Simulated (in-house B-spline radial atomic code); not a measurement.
# Po⁴¹⁺: excited configurations

Wanted: excitation energies of Po⁴¹⁺ as differences of total energies (ΔSCF).

Program: in-house B-spline radial atomic code version 1. Level of theory: Dirac-Hartree-Fock, average of configuration, Fermi nucleus, basis-set limit. These are calculated values, not measurements, unless marked.

### 1 The atom as given

```
element       : polonium (Z = 84)
charge        : +41
electrons     : 43
configuration : [Kr] 4d7
Hamiltonian   : Dirac-Coulomb
nucleus       : Fermi, rms radius 5.563 fm
```

The outer shells:

[Kr] 4d7
```
[Kr] core
4d [↑↓][↑↓][↑ ][↑ ][↑ ]
```

The boxes draw the filling by Hund's rule, which heavy ions in jj coupling don't follow; these runs average over all states of the configuration.

The run's settings:

```ini
Z = 84
electrons = 43.0
configuration = [Kr] 4d7
hamiltonian = dirac
method = hf
spin_polarised = False
nucleus = fermi
rms_radius = 5.5628
mass_number = 209
atomic_mass = 208.982430361
speed_of_light = 137.035999084
```

This reference run was done before. Its total energy is -21187.130561 hartree, and its levels are (the highest eight at most):

```csv
orbital,occupation,energy (eV),<r> (bohr)
3p3/2,4,-5138.01,0.1731
3d3/2,4,-4645.58,0.1503
3d5/2,6,-4526.25,0.1551
4s1/2,2,-2620.22,0.3439
4p1/2,2,-2479.75,0.3408
4p3/2,4,-2305.79,0.3651
4d3/2,2.8,-2089.37,0.3548
4d5/2,4.2,-2053.84,0.3619
```

### 2 Run with [Ar] 3d9 4s2 4p6 4d7 8g1

The settings differ from step 1 so:

```diff
@@ -2,3 +2,3 @@
 electrons = 43.0
-configuration = [Kr] 4d7
+configuration = [Ar] 3d9 4s2 4p6 4d7 8g1
 hamiltonian = dirac
```

The program writes no log. Results of the run, from its result record (rounded, main fields):

```text
{
  "status": "converged",
  "iterations": 8,
  "energy [hartree]": {"total": -21033.6139614, "kinetic": 24877.6875546, "nuclear": -50327.1523071, "coulomb": 4728.07223708, "exact_exchange": -312.221445885},
  "breit [hartree]": {"gaunt": 29.51997, "retardation": -3.096329, "frequency_dependence": -0.6413694},
  "qed [hartree]": {"self_energy": 23.15424, "uehling": -5.069674, "wichmann_kroll": 0.2410639},
  "total_with_corrections [hartree]": -20989.4719884,
  "orbitals [hartree, bohr; first row names the columns]": [
    ["name", "occ", "eps", "<r>"],
    ["1s1/2", 2.0, -3517.6374, 0.015539],
    ["2s1/2", 2.0, -700.24623, 0.064607],
    ["2p1/2", 2.0, -674.85874, 0.052953],
    ["2p3/2", 4.0, -584.41128, 0.062056],
    ["3s1/2", 2.0, -225.08671, 0.1659],
    ["3p1/2", 2.0, -213.8426, 0.1566],
    ["3p3/2", 4.0, -192.68345, 0.17224],
    ["3d3/2", 3.6, -175.11415, 0.1491],
    ["3d5/2", 5.4, -170.66919, 0.15379],
    ["4s1/2", 2.0, -98.621872, 0.34091],
    ["4p1/2", 2.0, -93.488402, 0.33743],
    ["4p3/2", 4.0, -86.943129, 0.36143],
    ["4d3/2", 2.8, -79.068698, 0.35047],
    ["4d5/2", 4.2, -77.721882, 0.35746],
    ["8g7/2", 0.44444, -14.206541, 1.9733],
    ["8g9/2", 0.55556, -14.192875, 1.9757]
  ],
  "sum_r [bohr^k]": {"-1": 599.2038, "1": 10.47528, "2": 7.070329},
  "energy_minus_base [hartree]": 153.5166,
  "energy_minus_base_with_corrections [hartree]": 153.336563
}
```

Run time: 0.63 s. Hardware: 1 thread, shared host.

energy_minus_base is the energy less that of the reference run.

### 3 Run with [Ar] 3d9 4s2 4p6 4d7 7p1

The settings differ from step 2 so:

```diff
@@ -2,3 +2,3 @@
 electrons = 43.0
-configuration = [Ar] 3d9 4s2 4p6 4d7 8g1
+configuration = [Ar] 3d9 4s2 4p6 4d7 7p1
 hamiltonian = dirac
```

Result record:

```text
{
  "status": "converged",
  "iterations": 8,
  "energy [hartree]": {"total": -21041.8849951, "kinetic": 24887.125781, "nuclear": -50355.029531, "coulomb": 4738.34075465, "exact_exchange": -312.321999738},
  "breit [hartree]": {"gaunt": 29.53718, "retardation": -3.099247, "frequency_dependence": -0.6419646},
  "qed [hartree]": {"self_energy": 23.15558, "uehling": -5.069725, "wichmann_kroll": 0.2410681},
  "total_with_corrections [hartree]": -20997.7280329,
  "orbitals [hartree, bohr; first row names the columns]": [
    ["name", "occ", "eps", "<r>"],
    ["1s1/2", 2.0, -3517.3162, 0.015539],
    ["2s1/2", 2.0, -699.96423, 0.064608],
    ["2p1/2", 2.0, -674.57054, 0.052954],
    ["2p3/2", 4.0, -584.12902, 0.062058],
    ["3s1/2", 2.0, -224.84714, 0.16591],
    ["3p1/2", 2.0, -213.60118, 0.15662],
    ["3p3/2", 4.0, -192.44653, 0.17225],
    ["3d3/2", 3.6, -174.86824, 0.14912],
    ["3d5/2", 5.4, -170.42484, 0.15381],
    ["4s1/2", 2.0, -98.412673, 0.34095],
    ["4p1/2", 2.0, -93.27945, 0.33746],
    ["4p3/2", 4.0, -86.736018, 0.36147],
    ["4d3/2", 2.8, -78.857288, 0.35054],
    ["4d5/2", 4.2, -77.511127, 0.35753],
    ["7p1/2", 0.33333, -22.989894, 1.3528],
    ["7p3/2", 0.66667, -22.210391, 1.4009]
  ],
  "sum_r [bohr^k]": {"-1": 599.5357, "1": 9.886591, "2": 4.795516},
  "energy_minus_base [hartree]": 145.245566,
  "energy_minus_base_with_corrections [hartree]": 145.080519
}
```

It took 0.46 s on 1 thread, shared host.

### 4 Configuration [Ar] 3d9 4s2 4p6 4d7 8f1

The settings differ from step 3 so:

```diff
@@ -2,3 +2,3 @@
 electrons = 43.0
-configuration = [Ar] 3d9 4s2 4p6 4d7 7p1
+configuration = [Ar] 3d9 4s2 4p6 4d7 8f1
 hamiltonian = dirac
```

Result record:

```text
{
  "status": "converged",
  "iterations": 8,
  "energy [hartree]": {"total": -21034.2755242, "kinetic": 24878.3499175, "nuclear": -50328.729205, "coulomb": 4728.35337131, "exact_exchange": -312.249608029},
  "breit [hartree]": {"gaunt": 29.52187, "retardation": -3.09684, "frequency_dependence": -0.6413499},
  "qed [hartree]": {"self_energy": 23.15409, "uehling": -5.06965, "wichmann_kroll": 0.2410628},
  "total_with_corrections [hartree]": -20990.1322772,
  "orbitals [hartree, bohr; first row names the columns]": [
    ["name", "occ", "eps", "<r>"],
    ["1s1/2", 2.0, -3517.6179, 0.015539],
    ["2s1/2", 2.0, -700.22527, 0.064607],
    ["2p1/2", 2.0, -674.83794, 0.052953],
    ["2p3/2", 4.0, -584.39043, 0.062056],
    ["3s1/2", 2.0, -225.07827, 0.16591],
    ["3p1/2", 2.0, -213.83292, 0.15661],
    ["3p3/2", 4.0, -192.67642, 0.17224],
    ["3d3/2", 3.6, -175.10346, 0.14911],
    ["3d5/2", 5.4, -170.65917, 0.1538],
    ["4s1/2", 2.0, -98.62947, 0.34092],
    ["4p1/2", 2.0, -93.495615, 0.33744],
    ["4p3/2", 4.0, -86.950942, 0.36144],
    ["4d3/2", 2.8, -79.07561, 0.35049],
    ["4d5/2", 4.2, -77.728953, 0.35748],
    ["8f5/2", 0.42857, -14.88048, 1.9749],
    ["8f7/2", 0.57143, -14.845668, 1.98]
  ],
  "sum_r [bohr^k]": {"-1": 599.2226, "1": 10.4789, "2": 7.061377},
  "energy_minus_base [hartree]": 152.855037,
  "energy_minus_base_with_corrections [hartree]": 152.676274
}
```

Wall time 0.61 s (1 thread, shared host).

### 5 Run with [Kr] 4d6 7f1

The settings differ from step 4 so:

```diff
@@ -2,3 +2,3 @@
 electrons = 43.0
-configuration = [Ar] 3d9 4s2 4p6 4d7 8f1
+configuration = [Kr] 4d6 7f1
 hamiltonian = dirac
```

Result record:

```text
{
  "status": "converged",
  "iterations": 8,
  "energy [hartree]": {"total": -21130.7529644, "kinetic": 24972.9054227, "nuclear": -50600.4944253, "coulomb": 4815.38593333, "exact_exchange": -318.549895062},
  "breit [hartree]": {"gaunt": 29.68024, "retardation": -3.113079, "frequency_dependence": -0.6408825},
  "qed [hartree]": {"self_energy": 23.1432, "uehling": -5.06743, "wichmann_kroll": 0.2409573},
  "total_with_corrections [hartree]": -21086.4758817,
  "orbitals [hartree, bohr; first row names the columns]": [
    ["name", "occ", "eps", "<r>"],
    ["1s1/2", 2.0, -3514.3126, 0.015539],
    ["2s1/2", 2.0, -697.01482, 0.064632],
    ["2p1/2", 2.0, -671.58956, 0.052974],
    ["2p3/2", 4.0, -581.18962, 0.062093],
    ["3s1/2", 2.0, -223.06184, 0.16641],
    ["3p1/2", 2.0, -211.76558, 0.15715],
    ["3p3/2", 4.0, -190.77322, 0.17289],
    ["3d3/2", 4.0, -172.72441, 0.15015],
    ["3d5/2", 6.0, -168.32715, 0.15491],
    ["4s1/2", 2.0, -97.763898, 0.34265],
    ["4p1/2", 2.0, -92.58068, 0.33941],
    ["4p3/2", 4.0, -86.127061, 0.36355],
    ["4d3/2", 2.4, -78.284283, 0.35277],
    ["4d5/2", 3.6, -76.962744, 0.35976],
    ["7f5/2", 0.42857, -19.600087, 1.4649],
    ["7f7/2", 0.57143, -19.548573, 1.4694]
  ],
  "sum_r [bohr^k]": {"-1": 602.4579, "1": 9.810916, "2": 5.001578},
  "energy_minus_base [hartree]": 56.3775971,
  "energy_minus_base_with_corrections [hartree]": 56.33267
}
```

Run time: 0.62 s. Hardware: 1 thread, shared host.

### 6 Run with [Ar] 3d9 4s2 4p6 4d7 5f1

The settings differ from step 5 so:

```diff
@@ -2,3 +2,3 @@
 electrons = 43.0
-configuration = [Kr] 4d6 7f1
+configuration = [Ar] 3d9 4s2 4p6 4d7 5f1
 hamiltonian = dirac
```

Result record:

```text
{
  "status": "converged",
  "iterations": 8,
  "energy [hartree]": {"total": -21059.4383159, "kinetic": 24903.2278037, "nuclear": -50424.6230001, "coulomb": 4774.51104787, "exact_exchange": -312.554167329},
  "breit [hartree]": {"gaunt": 29.52653, "retardation": -3.098304, "frequency_dependence": -0.6411708},
  "qed [hartree]": {"self_energy": 23.1528, "uehling": -5.069456, "wichmann_kroll": 0.2410535},
  "total_with_corrections [hartree]": -21015.2927926,
  "orbitals [hartree, bohr; first row names the columns]": [
    ["name", "occ", "eps", "<r>"],
    ["1s1/2", 2.0, -3516.4697, 0.015539],
    ["2s1/2", 2.0, -699.05915, 0.064606],
    ["2p1/2", 2.0, -673.67543, 0.052952],
    ["2p3/2", 4.0, -583.22507, 0.062056],
    ["3s1/2", 2.0, -223.93796, 0.16594],
    ["3p1/2", 2.0, -212.68949, 0.15665],
    ["3p3/2", 4.0, -191.54351, 0.17229],
    ["3d3/2", 3.6, -173.95937, 0.14915],
    ["3d5/2", 5.4, -169.51724, 0.15385],
    ["4s1/2", 2.0, -97.627909, 0.34129],
    ["4p1/2", 2.0, -92.492357, 0.33786],
    ["4p3/2", 4.0, -85.967678, 0.36197],
    ["4d3/2", 2.8, -78.084141, 0.35113],
    ["4d5/2", 4.2, -76.742903, 0.35816],
    ["5f5/2", 0.42857, -40.116355, 0.6426],
    ["5f7/2", 0.57143, -39.965035, 0.64569]
  ],
  "sum_r [bohr^k]": {"-1": 600.3642, "1": 9.154515, "2": 3.13356},
  "energy_minus_base [hartree]": 127.692246,
  "energy_minus_base_with_corrections [hartree]": 127.515759
}
```

Run time: 0.56 s. Hardware: 1 thread, shared host.

### 7 All configurations in order

| net move | configuration | energy above the reference (eV) | with Breit, QED, recoil (eV) | largest <r> (bohr) |
| --- | --- | --- | --- | --- |
| 4d → 7f | [Kr] 4d6 7f1 | 1534.11 | 1532.89 | 1.47 |
| 3d → 5f | [Ar] 3d9 4s2 4p6 4d7 5f1 | 3474.68 | 3469.88 | 0.646 |
| 3d → 7p | [Ar] 3d9 4s2 4p6 4d7 7p1 | 3952.33 | 3947.84 | 1.40 |
| 3d → 8f | [Ar] 3d9 4s2 4p6 4d7 8f1 | 4159.40 | 4154.53 | 1.98 |
| 3d → 8g | [Ar] 3d9 4s2 4p6 4d7 8g1 | 4177.40 | 4172.50 | 1.98 |

Quantum defects of the promoted electron, δ = n − ζ/√(−2ε) with ζ = 42 and ε its orbital energy in hartree:

| promotion | δ |
| --- | --- |
| 4d → 7f | 0.287 |
| 3d → 5f | 0.306 |
| 3d → 7p | 0.735 |
| 3d → 8f | 0.296 |
| 3d → 8g | 0.119 |

**Reading.** At the bottom stands 4d → 7f (1534.11 eV), at the top 3d → 8g (4177.40 eV). 4 of them lie more than 2 % above the ionisation threshold that Koopmans' theorem gives (2053.84 eV), where such states can decay by emitting an electron. Of those tabulated, the defect is largest for 7p (0.73) and least for 8g (0.12). Two partly filled shells share a symmetry and can mix in the average, which may lower the energy, for: 3d → 5f; 3d → 7p; 3d → 8f; 3d → 8g. These are averages over configurations, without correlation, not spectroscopic levels.
